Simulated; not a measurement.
# Tl2Pt: element swaps in one structure, part 3 of 3

What happens to the structure of Tl2Pt under Tl → B; Tl → Li? Each swap replaces an element on all its sites; cell and atoms are relaxed again.

DFT PBEsol, scalar-relativistic, plane waves, PAW. Earlier steps stand in the parts before.

## (8) Relaxing cell and atoms (Li2Pt)

Input file input.yaml:

```yaml
crystal:
  lattice:
    - [-3.2442947678, 3.2442947678, 2.6266302468]
    - [3.2442947678, -3.2442947678, 2.6266302468]
    - [3.2442947678, 3.2442947678, -2.6266302468]
  atoms:
    - { symbol: Li, position: [0.1602136108, 0.6602136108, 0.8204272216] }
    - { symbol: Li, position: [0.6602136108, 0.8397863892, 0.5] }
    - { symbol: Li, position: [0.8397863892, 0.3397863892, 0.1795727784] }
    - { symbol: Li, position: [0.3397863892, 0.1602136108, 0.5] }
    - { symbol: Pt, position: [0.75, 0.75, 0.0] }
    - { symbol: Pt, position: [0.25, 0.25, 0.0] }
basis:
  ecutwfc: 420
kpoints:
  mp_grid: { grid: [10, 10, 10] }
hamiltonian:
  xc: pbesol
scf:
  occupations: { method: gaussian, width: 0.1 }
output:
  forces: true
  stress: true
  eigenvalues: true
relax:
  adjacent_minimum: "off"
  f_tol: 0.01
  max_steps: 60
  cell: { stress_tol: 0.1 }
```

Launch:

```bash
$ dft run input.yaml --threads 1 --pin off --max-ram 2560MiB --backend cpu --events-out ev --progress --plain --runs-dir out
```

What it wrote:

```text
Warning: RAYON_NUM_THREADS=1 ignored (pool sized by the plan → 1); use --threads N
[... 7 set-up lines as earlier in the session ...]
Crystal: 6 atoms, lattice volume = 110.586 Å³
Basis set: ecut = 420 eV, 2145 PW (Γ), exchange–correlation on 72×72×72 points (8 copies of the dense FFT grid, shifted against one another)
Bands: 30, of which v1, the nominal top of the filled ones, is band 24 counted from 1 (23 counted from 0)
[... 1 set-up line as earlier in the session ...]
Space group: I4/mcm (ITA 140), of the structure as read, at distance tolerance 4.8e-5 Å
k-points: 102 of 1000
Non-local potential: Li, projectors of the file, l = 0: 3, l = 1: 2, l = 2: 1
[... 3 set-up lines as earlier in the session ...]
PAW one-centre angular grid: Li, 110 points (default); XC on 64 Gauss nodes
[... 4 set-up lines as earlier in the session ...]
SCF iter   1: F=—  HF=-25581.525874 eV  |F-HF|=—  |Δ(HF+E_count)|=         —  Δρ=4.54e-3  dr2=7.65e-3  ethr=1.77e-3  ⟨swp⟩=5.0  Hψ=10929  notcnv=0
preconditioner: auto → Kerker (q_TF=auto, 2.374 Å⁻¹)  [metal: Δε(μ)=0.011 eV  Ē_g=5.325 eV  σ=0.100 eV  W_gap=0.06  n_scr=16 (ndim 8)  ℏωp=17.3 eV  f_vac=0.000  D(μ)=2.24/eV (n_scr^D=12)]
SCF iter   2: F=—  HF=-25581.525149 eV  |F-HF|=—  |Δ(HF+E_count)|=   7.25e-4  Δρ=2.19e-3  dr2=2.40e-3  ethr=1.59e-5  ⟨swp⟩=2.1  Hψ=5338  notcnv=0
SCF iter   3: F=—  HF=-25581.524655 eV  |F-HF|=—  |Δ(HF+E_count)|=   4.94e-4  Δρ=6.53e-4  dr2=4.49e-4  ethr=5.00e-6  ⟨swp⟩=2.1  Hψ=4392  notcnv=0
SCF iter   4: F=—  HF=-25581.524618 eV  |F-HF|=—  |Δ(HF+E_count)|=   3.76e-5  Δρ=2.15e-4  dr2=1.27e-4  ethr=9.35e-7  ⟨swp⟩=2.1  Hψ=3987  notcnv=0
SCF iter   5: F=—  HF=-25581.524609 eV  |F-HF|=—  |Δ(HF+E_count)|=   8.82e-6  Δρ=7.88e-5  dr2=1.03e-5  ethr=2.66e-7  ⟨swp⟩=2.0  Hψ=3584  notcnv=0
SCF iter   6: F=—  HF=-25581.524598 eV  |F-HF|=—  |Δ(HF+E_count)|=   1.04e-5  Δρ=2.07e-5  dr2=9.52e-7  ethr=2.14e-8  ⟨swp⟩=2.0  Hψ=3525  notcnv=0
SCF iter   7: F=—  HF=-25581.524598 eV  |F-HF|=—  |Δ(HF+E_count)|=   9.74e-8  Δρ=6.87e-6  dr2=1.00e-7  ethr=1.98e-9  ⟨swp⟩=1.1  Hψ=2955  notcnv=0
SCF iter   8: F=-25581.524598 eV  HF=-25581.524598 eV  |F-HF|=1.82e-10  |Δ(HF+E_count)|=   1.14e-8  Δρ=2.16e-6  dr2=7.35e-9  ethr=2.08e-10  ⟨swp⟩=6.1  Hψ=9584  notcnv=0
SCF 1 converged in 8 iterations: F = -25581.524598 eV  dr2 = 7.35e-9
relax step   1: F+E_penalty+E_count = -25581.52459823 eV  Δ(F+E_penalty+E_count) = +0.000e0 eV  max|allowed force component| = 3.718e-1 eV/Å  Δτ_max = 0.0000 Å  P = -5.813 GPa  Ω = 110.586 Å³  (8 SCF iters, dr2 threshold 1.00e-7 eV, accepted)
Crystal: 6 atoms, lattice volume = 98.632 Å³
Basis set: ecut = 420 eV, 1945 PW (Γ), exchange–correlation on 72×72×72 points (8 copies of the dense FFT grid, shifted against one another)
[... 2 set-up lines as earlier in the session ...]
iter 1 solved again at ethr=3.10e-4 eV; its pass at ethr=3.10e-3 eV (dr2=1.49e-1 eV) is discarded
SCF iter   1: F=—  HF=-25581.966235 eV  |F-HF|=—  |Δ(HF+E_count)|=         —  Δρ=1.31e-2  dr2=1.55e-1  ethr=3.10e-4  ⟨swp⟩=1.0  Hψ=14625  notcnv=0
preconditioner: auto → Kerker (q_TF=auto, 2.420 Å⁻¹)  [metal: Δε(μ)=0.019 eV  Ē_g=5.900 eV  σ=0.100 eV  W_gap=0.11  n_scr=16 (ndim 8)  ℏωp=18.3 eV  f_vac=0.000  D(μ)=2.86/eV (n_scr^D=16)]
SCF iter   2: F=—  HF=-25581.945759 eV  |F-HF|=—  |Δ(HF+E_count)|=   2.05e-2  Δρ=6.62e-3  dr2=3.55e-2  ethr=3.10e-4  ⟨swp⟩=2.2  Hψ=4167  notcnv=0
SCF iter   3: F=—  HF=-25581.943945 eV  |F-HF|=—  |Δ(HF+E_count)|=   1.81e-3  Δρ=3.24e-3  dr2=1.37e-2  ethr=7.39e-5  ⟨swp⟩=1.0  Hψ=3060  notcnv=0
SCF iter   4: F=—  HF=-25581.941170 eV  |F-HF|=—  |Δ(HF+E_count)|=   2.77e-3  Δρ=7.88e-4  dr2=1.37e-3  ethr=2.85e-5  ⟨swp⟩=1.3  Hψ=3097  notcnv=0
SCF iter   5: F=—  HF=-25581.941073 eV  |F-HF|=—  |Δ(HF+E_count)|=   9.74e-5  Δρ=2.14e-4  dr2=7.83e-5  ethr=2.86e-6  ⟨swp⟩=1.6  Hψ=3512  notcnv=0
SCF iter   6: F=—  HF=-25581.941093 eV  |F-HF|=—  |Δ(HF+E_count)|=   1.95e-5  Δρ=5.09e-5  dr2=2.46e-6  ethr=1.63e-7  ⟨swp⟩=1.8  Hψ=3498  notcnv=0
SCF iter   7: F=-25581.941094 eV  HF=-25581.941095 eV  |F-HF|=1.75e-7  |Δ(HF+E_count)|=   1.99e-6  Δρ=1.64e-5  dr2=3.50e-7  ethr=1.25e-9  ⟨swp⟩=5.5  Hψ=11754  notcnv=0
SCF 2 converged in 7 iterations: F = -25581.941094 eV  dr2 = 3.50e-7
relax step   2: F+E_penalty+E_count = -25581.94109437 eV  Δ(F+E_penalty+E_count) = -4.165e-1 eV  max|allowed force component| = 1.418e-2 eV/Å  Δτ_max = 0.1949 Å  P = +0.864 GPa  Ω = 98.632 Å³  energy of the carried Pulay correction = +1.392e-3 eV  (7 SCF iters, dr2 threshold 6.00e-7 eV, accepted)
Crystal: 6 atoms, lattice volume = 98.366 Å³
Basis set: ecut = 420 eV, 1937 PW (Γ), exchange–correlation on 72×72×72 points (8 copies of the dense FFT grid, shifted against one another)
iter 1 solved again at ethr=1.53e-5 eV; its pass at ethr=3.10e-3 eV (dr2=7.34e-3 eV) is discarded
SCF iter   1: F=—  HF=-25581.976373 eV  |F-HF|=—  |Δ(HF+E_count)|=         —  Δρ=2.09e-3  dr2=7.04e-3  ethr=1.53e-5  ⟨swp⟩=1.1  Hψ=14675  notcnv=0
preconditioner: auto → Kerker (q_TF=auto, 2.421 Å⁻¹)  [metal: Δε(μ)=0.019 eV  Ē_g=5.936 eV  σ=0.100 eV  W_gap=0.11  n_scr=16 (ndim 8)  ℏωp=18.3 eV  f_vac=0.000  D(μ)=3.21/eV (n_scr^D=18)]
SCF iter   2: F=—  HF=-25581.975056 eV  |F-HF|=—  |Δ(HF+E_count)|=   1.32e-3  Δρ=9.65e-4  dr2=1.24e-3  ethr=1.47e-5  ⟨swp⟩=1.2  Hψ=3076  notcnv=0
SCF iter   3: F=—  HF=-25581.974770 eV  |F-HF|=—  |Δ(HF+E_count)|=   2.86e-4  Δρ=2.59e-4  dr2=1.25e-4  ethr=2.58e-6  ⟨swp⟩=2.4  Hψ=4635  notcnv=0
SCF iter   4: F=—  HF=-25581.974750 eV  |F-HF|=—  |Δ(HF+E_count)|=   1.99e-5  Δρ=9.16e-5  dr2=1.56e-5  ethr=2.61e-7  ⟨swp⟩=1.9  Hψ=3465  notcnv=0
SCF iter   5: F=—  HF=-25581.974749 eV  |F-HF|=—  |Δ(HF+E_count)|=   1.01e-6  Δρ=3.03e-5  dr2=1.97e-6  ethr=3.24e-8  ⟨swp⟩=1.2  Hψ=3158  notcnv=0
SCF iter   6: F=-25581.974749 eV  HF=-25581.974749 eV  |F-HF|=1.95e-8  |Δ(HF+E_count)|=   2.78e-7  Δρ=9.02e-6  dr2=5.97e-8  ethr=1.25e-9  ⟨swp⟩=5.0  Hψ=11189  notcnv=0
SCF 3 converged in 6 iterations: F = -25581.974749 eV  dr2 = 5.97e-8
relax step   3: F+E_penalty+E_count = -25581.97474899 eV  Δ(F+E_penalty+E_count) = -3.365e-2 eV  max|allowed force component| = 3.329e-3 eV/Å  Δτ_max = 0.0065 Å  P = +0.077 GPa  Ω = 98.366 Å³  energy of the carried Pulay correction = +1.424e-3 eV  (6 SCF iters, dr2 threshold 6.00e-7 eV, accepted)
Crystal: 6 atoms, lattice volume = 96.574 Å³
Basis set: ecut = 420 eV, 1905 PW (Γ), exchange–correlation on 72×72×72 points (8 copies of the dense FFT grid, shifted against one another)
iter 1 solved again at ethr=8.07e-6 eV; its pass at ethr=3.10e-3 eV (dr2=3.87e-3 eV) is discarded
SCF iter   1: F=—  HF=-25581.987162 eV  |F-HF|=—  |Δ(HF+E_count)|=         —  Δρ=1.94e-3  dr2=3.23e-3  ethr=8.07e-6  ⟨swp⟩=2.0  Hψ=15649  notcnv=0
preconditioner: auto → Kerker (q_TF=auto, 2.428 Å⁻¹)  [metal: Δε(μ)=0.009 eV  Ē_g=5.933 eV  σ=0.100 eV  W_gap=0.05  n_scr=18 (ndim 8)  ℏωp=18.5 eV  f_vac=0.000  D(μ)=3.00/eV (n_scr^D=16)]
SCF iter   2: F=—  HF=-25581.986458 eV  |F-HF|=—  |Δ(HF+E_count)|=   7.04e-4  Δρ=1.03e-3  dr2=9.24e-4  ethr=6.73e-6  ⟨swp⟩=1.3  Hψ=3370  notcnv=0
SCF iter   3: F=—  HF=-25581.986251 eV  |F-HF|=—  |Δ(HF+E_count)|=   2.07e-4  Δρ=2.44e-4  dr2=6.35e-5  ethr=1.93e-6  ⟨swp⟩=2.1  Hψ=4348  notcnv=0
SCF iter   4: F=—  HF=-25581.986255 eV  |F-HF|=—  |Δ(HF+E_count)|=   4.52e-6  Δρ=8.97e-5  dr2=1.16e-5  ethr=1.32e-7  ⟨swp⟩=2.1  Hψ=4288  notcnv=0
SCF iter   5: F=—  HF=-25581.986256 eV  |F-HF|=—  |Δ(HF+E_count)|=   1.08e-6  Δρ=2.71e-5  dr2=1.69e-6  ethr=2.42e-8  ⟨swp⟩=1.5  Hψ=3517  notcnv=0
SCF iter   6: F=-25581.986256 eV  HF=-25581.986256 eV  |F-HF|=1.36e-7  |Δ(HF+E_count)|=   1.21e-7  Δρ=1.07e-5  dr2=2.08e-7  ethr=1.25e-9  ⟨swp⟩=5.0  Hψ=11539  notcnv=0
SCF 4 converged in 6 iterations: F = -25581.986256 eV  dr2 = 2.08e-7
relax step   4: F+E_penalty+E_count = -25581.98625600 eV  Δ(F+E_penalty+E_count) = -1.151e-2 eV  max|allowed force component| = 2.827e-3 eV/Å  Δτ_max = 0.0120 Å  P = +0.209 GPa  Ω = 96.574 Å³  energy of the carried Pulay correction = +1.647e-3 eV  (6 SCF iters, dr2 threshold 6.00e-7 eV, accepted)
Crystal: 6 atoms, lattice volume = 96.956 Å³
iter 1 solved again at ethr=1.38e-6 eV; its pass at ethr=3.10e-3 eV (dr2=6.64e-4 eV) is discarded
SCF iter   1: F=—  HF=-25581.986562 eV  |F-HF|=—  |Δ(HF+E_count)|=         —  Δρ=5.80e-4  dr2=7.43e-4  ethr=1.38e-6  ⟨swp⟩=2.3  Hψ=13576  notcnv=0
preconditioner: auto → Kerker (q_TF=auto, 2.427 Å⁻¹)  [metal: Δε(μ)=0.003 eV  Ē_g=5.928 eV  σ=0.100 eV  W_gap=0.02  n_scr=18 (ndim 8)  ℏωp=18.5 eV  f_vac=0.001  D(μ)=3.00/eV (n_scr^D=16)]
SCF iter   2: F=—  HF=-25581.986437 eV  |F-HF|=—  |Δ(HF+E_count)|=   1.25e-4  Δρ=2.19e-4  dr2=5.64e-5  ethr=1.38e-6  ⟨swp⟩=2.1  Hψ=3852  notcnv=0
SCF iter   3: F=—  HF=-25581.986429 eV  |F-HF|=—  |Δ(HF+E_count)|=   8.59e-6  Δρ=9.66e-5  dr2=1.55e-5  ethr=1.17e-7  ⟨swp⟩=1.8  Hψ=4693  notcnv=0
SCF iter   4: F=—  HF=-25581.986425 eV  |F-HF|=—  |Δ(HF+E_count)|=   3.99e-6  Δρ=2.13e-5  dr2=5.07e-7  ethr=3.22e-8  ⟨swp⟩=2.2  Hψ=4247  notcnv=0
SCF iter   5: F=-25581.986424 eV  HF=-25581.986425 eV  |F-HF|=8.39e-8  |Δ(HF+E_count)|=   9.99e-8  Δρ=1.01e-5  dr2=1.26e-7  ethr=7.25e-10  ⟨swp⟩=4.7  Hψ=10965  notcnv=0
SCF 5 converged in 5 iterations: F = -25581.986424 eV  dr2 = 1.26e-7
relax step   5: F+E_penalty+E_count = -25581.98642445 eV  Δ(F+E_penalty+E_count) = -1.684e-4 eV  max|allowed force component| = 5.129e-4 eV/Å  Δτ_max = 0.0025 Å  P = -0.057 GPa  Ω = 96.956 Å³  energy of the carried Pulay correction = +1.600e-3 eV  (5 SCF iters, dr2 threshold 3.48e-7 eV, accepted)
[... 1 set-up line as earlier in the session ...]
iter 1 solved again at ethr=2.00e-7 eV; its pass at ethr=3.10e-3 eV (dr2=9.59e-5 eV) is discarded
SCF iter   1: F=—  HF=-25581.984771 eV  |F-HF|=—  |Δ(HF+E_count)|=         —  Δρ=1.98e-4  dr2=6.03e-6  ethr=2.00e-7  ⟨swp⟩=3.0  Hψ=18465  notcnv=0
preconditioner: auto → Kerker (q_TF=auto, 2.427 Å⁻¹)  [metal: Δε(μ)=0.006 eV  Ē_g=5.922 eV  σ=0.100 eV  W_gap=0.03  n_scr=18 (ndim 8)  ℏωp=18.5 eV  f_vac=0.001  D(μ)=3.01/eV (n_scr^D=16)]
SCF iter   2: F=—  HF=-25581.984784 eV  |F-HF|=—  |Δ(HF+E_count)|=   1.29e-5  Δρ=1.01e-4  dr2=1.41e-6  ethr=1.26e-8  ⟨swp⟩=2.0  Hψ=5503  notcnv=0
SCF iter   3: F=—  HF=-25581.984781 eV  |F-HF|=—  |Δ(HF+E_count)|=   2.94e-6  Δρ=1.11e-5  dr2=6.73e-8  ethr=2.95e-9  ⟨swp⟩=2.8  Hψ=5445  notcnv=0
SCF iter   4: F=—  HF=-25581.984781 eV  |F-HF|=—  |Δ(HF+E_count)|=   1.28e-8  Δρ=2.50e-6  dr2=5.50e-9  ethr=1.40e-10  ⟨swp⟩=2.8  Hψ=5567  notcnv=0
SCF iter   5: F=—  HF=-25581.984781 eV  |F-HF|=—  |Δ(HF+E_count)|=  3.46e-10  Δρ=5.88e-7  dr2=9.41e-10  ethr=1.15e-11  ⟨swp⟩=2.8  Hψ=4425  notcnv=0
SCF iter   6: F=-25581.984781 eV  HF=-25581.984781 eV  |F-HF|=7.28e-12  |Δ(HF+E_count)|=  5.46e-11  Δρ=1.85e-7  dr2=6.30e-11  ethr=1.00e-12  ⟨swp⟩=4.0  Hψ=9066  notcnv=0
SCF 6 converged in 6 iterations: F = -25581.984781 eV  dr2 = 6.30e-11
relax step   6: F+E_penalty+E_count = -25581.98478127 eV  Δ(F+E_penalty+E_count) = +1.643e-3 eV  max|allowed force component| = 5.454e-4 eV/Å  Δτ_max = 0.0000 Å  P = -0.053 GPa  Ω = 96.956 Å³  stress off target by 8.77e-2 GPa  SCF on the basis re-selected at this cell (its energy is not comparable with the rows above)  (6 SCF iters)
basis re-selected at this cell: Δ(F+E_penalty+E_count) = +1.643e-3 eV, ΔP = +0.003 GPa vs the last step (what re-selecting the basis moved, of the pressure what is left beyond the Pulay correction that the steps carried, after the strain that the cell walked since its last selection, with what the two solves' SCF thresholds leave and, on support functions, any second-order correction that the steps lacked; it is no measure of the basis error at this ecutwfc). This SCF's stress stands 8.77e-2 GPa from its target on what of the cell is left free (relax.cell.stress_tol is 1.00e-1 GPa) and its largest allowed force component is 5.45e-4 eV/Å (relax.f_tol is 1.00e-2 eV/Å): within both
SCF converged after 6 iterations
Free energy (F): -25581.984781 eV
Harris-Foulkes:  -25581.984781 eV  (|F-HF|=7.28e-12)
Internal energy: -25581.969728 eV  (E = F + TS)
E sigma→0 (E₀):  -25581.977255 eV
Entropy (-TS):   -0.015053 eV (-2.509 meV/atom)
Fermi energy:    7.770289 eV
--- Per-component energies (eV) ---
  E_band       = -1060.652770
  E_kinetic    = 1371.131339
  E_local      = -6303.680579  (includes V_loc(G=0)·N_el)
  E_nonlocal   = 275.249692
  E_hartree    = 2445.610741
  E_xc         = -563.638476
  E_vxc        = -660.452099  (∫ρ·V_xc dr)
  E_paw        = -18713.510087  (= ΣΔE_a)
  E_vpaw       = -634.122749  (= ΣTr[D̂ρ^β])
  E_aug_tail   = 0.000472  (compensation charges beyond the density's cutoff)
  E_ewald      = -4093.706792
  E_core_change = 0.573962  (= ΣΔE_core)
  E_smearing   = -0.015053  (= −TS)
  E_closure    = 0.000000  (closes the sum)
  Σ components = -25581.984781   (vs F -25581.984781, Δ=0.00e0)
--- Forces (eV/Å), atoms counted from 1 ---
  atom   1  Li    -0.00054542    -0.00054542     0.00000000
  atom   2  Li     0.00054542    -0.00054542     0.00000000
  atom   3  Li     0.00054542     0.00054542    -0.00000000
  atom   4  Li    -0.00054542     0.00054542    -0.00000000
  atom   5  Pt     0.00000000     0.00000000     0.00000000
  atom   6  Pt    -0.00000000    -0.00000000    -0.00000000
  max |Σ_I F_I| component: 1.41e-18 eV/Å
--- Stress (GPa, compression-positive) ---
       -0.035744      -0.000000      -0.000000
       -0.000000      -0.035744       0.000000
       -0.000000       0.000000      -0.087710
  P = ⅓ Tr σ = -0.0531 GPa (-0.531 kbar)
--- Band table (eV; the first three rows and the last of 102) ---
  k-point 0: bands = ["-89.7793", "-89.7556", "-44.3181", "-43.9361", "-43.9361", "-43.8935", "-43.8935", "-43.8815", "-37.1407", "-37.1267", "-37.1179", "-37.1179", "1.4850", "3.5676", "3.8508", "3.8508", "4.6716", "5.3762", "5.6550", "6.2126", "6.7689", "7.3000", "7.3000", "9.4570", "9.4570", "9.5318", "10.3220", "10.3220", "11.3352", "11.8349"]
  k-point 1: bands = ["-89.7793", "-89.7556", "-44.3182", "-43.9363", "-43.9361", "-43.8935", "-43.8934", "-43.8815", "-37.1402", "-37.1268", "-37.1181", "-37.1178", "1.5100", "3.6037", "3.8476", "3.8521", "4.6998", "5.3535", "5.6807", "6.1414", "6.6454", "7.2928", "7.3009", "8.9032", "9.3020", "9.7544", "10.1605", "10.6063", "11.6485", "12.1040"]
  k-point 2: bands = ["-89.7793", "-89.7556", "-44.3183", "-43.9368", "-43.9360", "-43.8935", "-43.8932", "-43.8815", "-37.1385", "-37.1271", "-37.1188", "-37.1176", "1.5751", "3.7135", "3.8397", "3.8574", "4.7819", "5.2909", "5.7515", "5.8773", "6.4972", "7.2739", "7.3026", "7.9555", "9.2090", "9.8000", "10.0282", "11.2031", "11.7301", "12.9797"]
  k-point 101: bands = ["-89.7793", "-89.7556", "-44.3191", "-43.9379", "-43.9379", "-43.8928", "-43.8928", "-43.8815", "-37.1280", "-37.1280", "-37.1222", "-37.1177", "1.8671", "3.8558", "3.8558", "4.3899", "4.6231", "5.1902", "5.3964", "5.5133", "6.1427", "7.2326", "7.2326", "7.4459", "7.4459", "8.8367", "9.4163", "10.9767", "15.1380", "15.1380"]
--- Relaxed structure (5 steps of the walk, 5 accepted, 1 SCFs on fresh bases) ---
  F+E_penalty+E_count = -25581.98478127 eV   max|allowed force component| = 5.454e-4 eV/Å   (the final SCF, on the basis selected at the relaxed cell)
  cell:  # Å, volume = 96.9556 Å³
    - [-3.033931240780876, 3.033931240780876, 2.6333068902964407]
    - [3.033931240780876, -3.033931240780876, 2.6333068902964407]
    - [3.033931240780876, 3.033931240780876, -2.6333068902964407]
  atoms:
    - { symbol: Li, position: [0.1797130508699226, 0.6797130508699224, 0.859426101739845] }
    - { symbol: Li, position: [0.6797130508699226, 0.8202869491300775, 0.4999999999999999] }
    - { symbol: Li, position: [0.8202869491300775, 0.3202869491300775, 0.1405738982601548] }
    - { symbol: Li, position: [0.3202869491300772, 0.1797130508699225, 0.49999999999999983] }
    - { symbol: Pt, position: [0.7500000000000001, 0.7500000000000001, -2.2446248300671973e-18] }
    - { symbol: Pt, position: [0.25, 0.25, -2.2446248300671973e-18] }
```

Run time: 2 min. Hardware: 1 thread of Arm Neoverse V1, shared host; peak memory 0.54 GiB.

Step by step:

| step | E - E(step 1) (eV/cell) | largest force component (eV/Å) | pressure (GPa) | volume (Å³) |
| --- | --- | --- | --- | --- |
| 1 | 0.0000 | 0.3718 | -5.81 | 110.59 |
| 2 | -0.4165 | 0.0142 | 0.86 | 98.63 |
| 3 | -0.4502 | 0.0033 | 0.08 | 98.37 |
| 4 | -0.4617 | 0.0028 | 0.21 | 96.57 |
| 5 | -0.4618 | 0.0005 | -0.06 | 96.96 |
| 6 | -0.4602 | 0.0005 | -0.05 | 96.96 |

Step 1 is the start. Step 6 repeats the geometry before it on a plane-wave basis chosen anew for that cell, so its energy need not be comparable with the rows above.

Lengths and angles in the start's conventional setting:

|  | before | after | change |
| --- | --- | --- | --- |
| a (Å) | 6.489 | 6.068 | -6.5 % |
| b (Å) | 6.489 | 6.068 | -6.5 % |
| c (Å) | 5.253 | 5.267 | +0.3 % |
| volume (Å³/atom) | 18.43 | 16.16 | -12.3 % |
| shortest distance (Å) | 2.627 | 2.588 | -1.5 % |
| space group (0.01 Å) | I4/mcm | I4/mcm | same |

Forces and stress were held to the start's 16 operations: a distortion of lower symmetry was not tested.

## (9) Relaxation repeated from the new cell (Li2Pt)

Input file input.yaml:

```yaml
crystal:
  lattice:
    - [-3.0339312408, 3.0339312408, 2.6333068903]
    - [3.0339312408, -3.0339312408, 2.6333068903]
    - [3.0339312408, 3.0339312408, -2.6333068903]
  atoms:
    - { symbol: Li, position: [0.1797130509, 0.6797130509, 0.8594261017] }
    - { symbol: Li, position: [0.6797130509, 0.8202869491, 0.5] }
    - { symbol: Li, position: [0.8202869491, 0.3202869491, 0.1405738983] }
    - { symbol: Li, position: [0.3202869491, 0.1797130509, 0.5] }
    - { symbol: Pt, position: [0.75, 0.75, 0.0] }
    - { symbol: Pt, position: [0.25, 0.25, 0.0] }
basis:
  ecutwfc: 420
kpoints:
  mp_grid: { grid: [10, 10, 10] }
hamiltonian:
  xc: pbesol
scf:
  occupations: { method: gaussian, width: 0.1 }
output:
  forces: true
  stress: true
  eigenvalues: true
relax:
  adjacent_minimum: "off"
  f_tol: 0.01
  max_steps: 60
  cell: { stress_tol: 0.1 }
```

Launch:

```bash
$ dft run input.yaml --threads 1 --pin off --max-ram 2560MiB --backend cpu --events-out ev --progress --plain --runs-dir out
```

What it wrote, shortened:

```text
Warning: RAYON_NUM_THREADS=1 ignored (pool sized by the plan → 1); use --threads N
[...]
[... 4 set-up lines as earlier in the session ...]
[...]
Crystal: 6 atoms, lattice volume = 96.956 Å³
[...]
    - [3.0339312408, -3.0339312408, 2.6333068903]
    - [3.0339312408, 3.0339312408, -2.6333068903]
  atoms:
    - { symbol: Li, position: [0.17971305087500006, 0.679713050875, 0.85942610175] }
    - { symbol: Li, position: [0.679713050875, 0.820286949125, 0.5] }
    - { symbol: Li, position: [0.820286949125, 0.320286949125, 0.14057389825000002] }
    - { symbol: Li, position: [0.320286949125, 0.179713050875, 0.5] }
    - { symbol: Pt, position: [0.7499999999999999, 0.7499999999999999, 0.0] }
    - { symbol: Pt, position: [0.24999999999999997, 0.24999999999999997, 0.0] }
```

It took 38 s on 1 thread of Arm Neoverse V1, shared host; peak memory 0.51 GiB.

The steps of the relaxation:

```csv
step,energy from step 1 (eV/cell),largest force component (eV/Å),pressure (GPa),volume (Å³)
1,0.0000,0.0006,-0.05,96.96
2,0.0000,0.0005,-0.05,96.96
```

Step 1 is the start. Step 2 repeats the geometry before it on a plane-wave basis chosen anew for that cell, so its energy need not be comparable with the rows above.

Lengths and angles in the start's conventional setting:

|  | before | after | change |
| --- | --- | --- | --- |
| a (Å) | 6.068 | 6.068 | 0.0 % |
| b (Å) | 6.068 | 6.068 | 0.0 % |
| c (Å) | 5.267 | 5.267 | 0.0 % |
| volume (Å³/atom) | 16.16 | 16.16 | 0.0 % |
| shortest distance (Å) | 2.588 | 2.588 | 0.0 % |
| space group (0.01 Å) | I4/mcm | I4/mcm | same |

Forces and stress were held to the start's 16 operations: a distortion of lower symmetry was not tested.

## (10) Side by side

Lengths are those of the vectors of the cell that was run:

```
   swap  formula  volume (Å³/atom)  a (Å)  b (Å)  c (Å)  gap (eV)   space group  ΔH_f (eV/atom)
   none    Tl2Pt             21.82  5.593  5.593  5.593     metal  I4/mcm (140)          -0.082
 Tl → B     B2Pt              9.99  4.284  4.284  4.284     metal  I4/mcm (140)           0.456
Tl → Li    Li2Pt             16.16  5.034  5.034  5.034     metal  I4/mcm (140)          -0.391
```

Lengths are those of the computed cell. ΔH_f is taken against the elements in their standard states, computed with the same functional; temperature and zero-point motion are left out.

## (11) Summary of results

The summary covers parts 1 to 3.

| quantity | value |
| --- | --- |
| Tl → B (B2Pt) | 9.99 Å³/atom, gap none (metal), ΔH_f +0.46 eV/atom |
| Tl → Li (Li2Pt) | 16.16 Å³/atom, gap none (metal), ΔH_f -0.39 eV/atom |

In words: Per atom and against the relaxed parent, Li2Pt is the largest of the new crystals (-25.9 %) and B2Pt the smallest (-54.2 %). All of them are metals at this level. Li2Pt has the lowest formation energy in this structure (-0.39 eV/atom). B2Pt lies above the elements, so it would not form from them in this structure. A negative value alone does not show stability: other structures and competing compounds were not computed. The runs treat Pt, Tl without spin-orbit coupling.
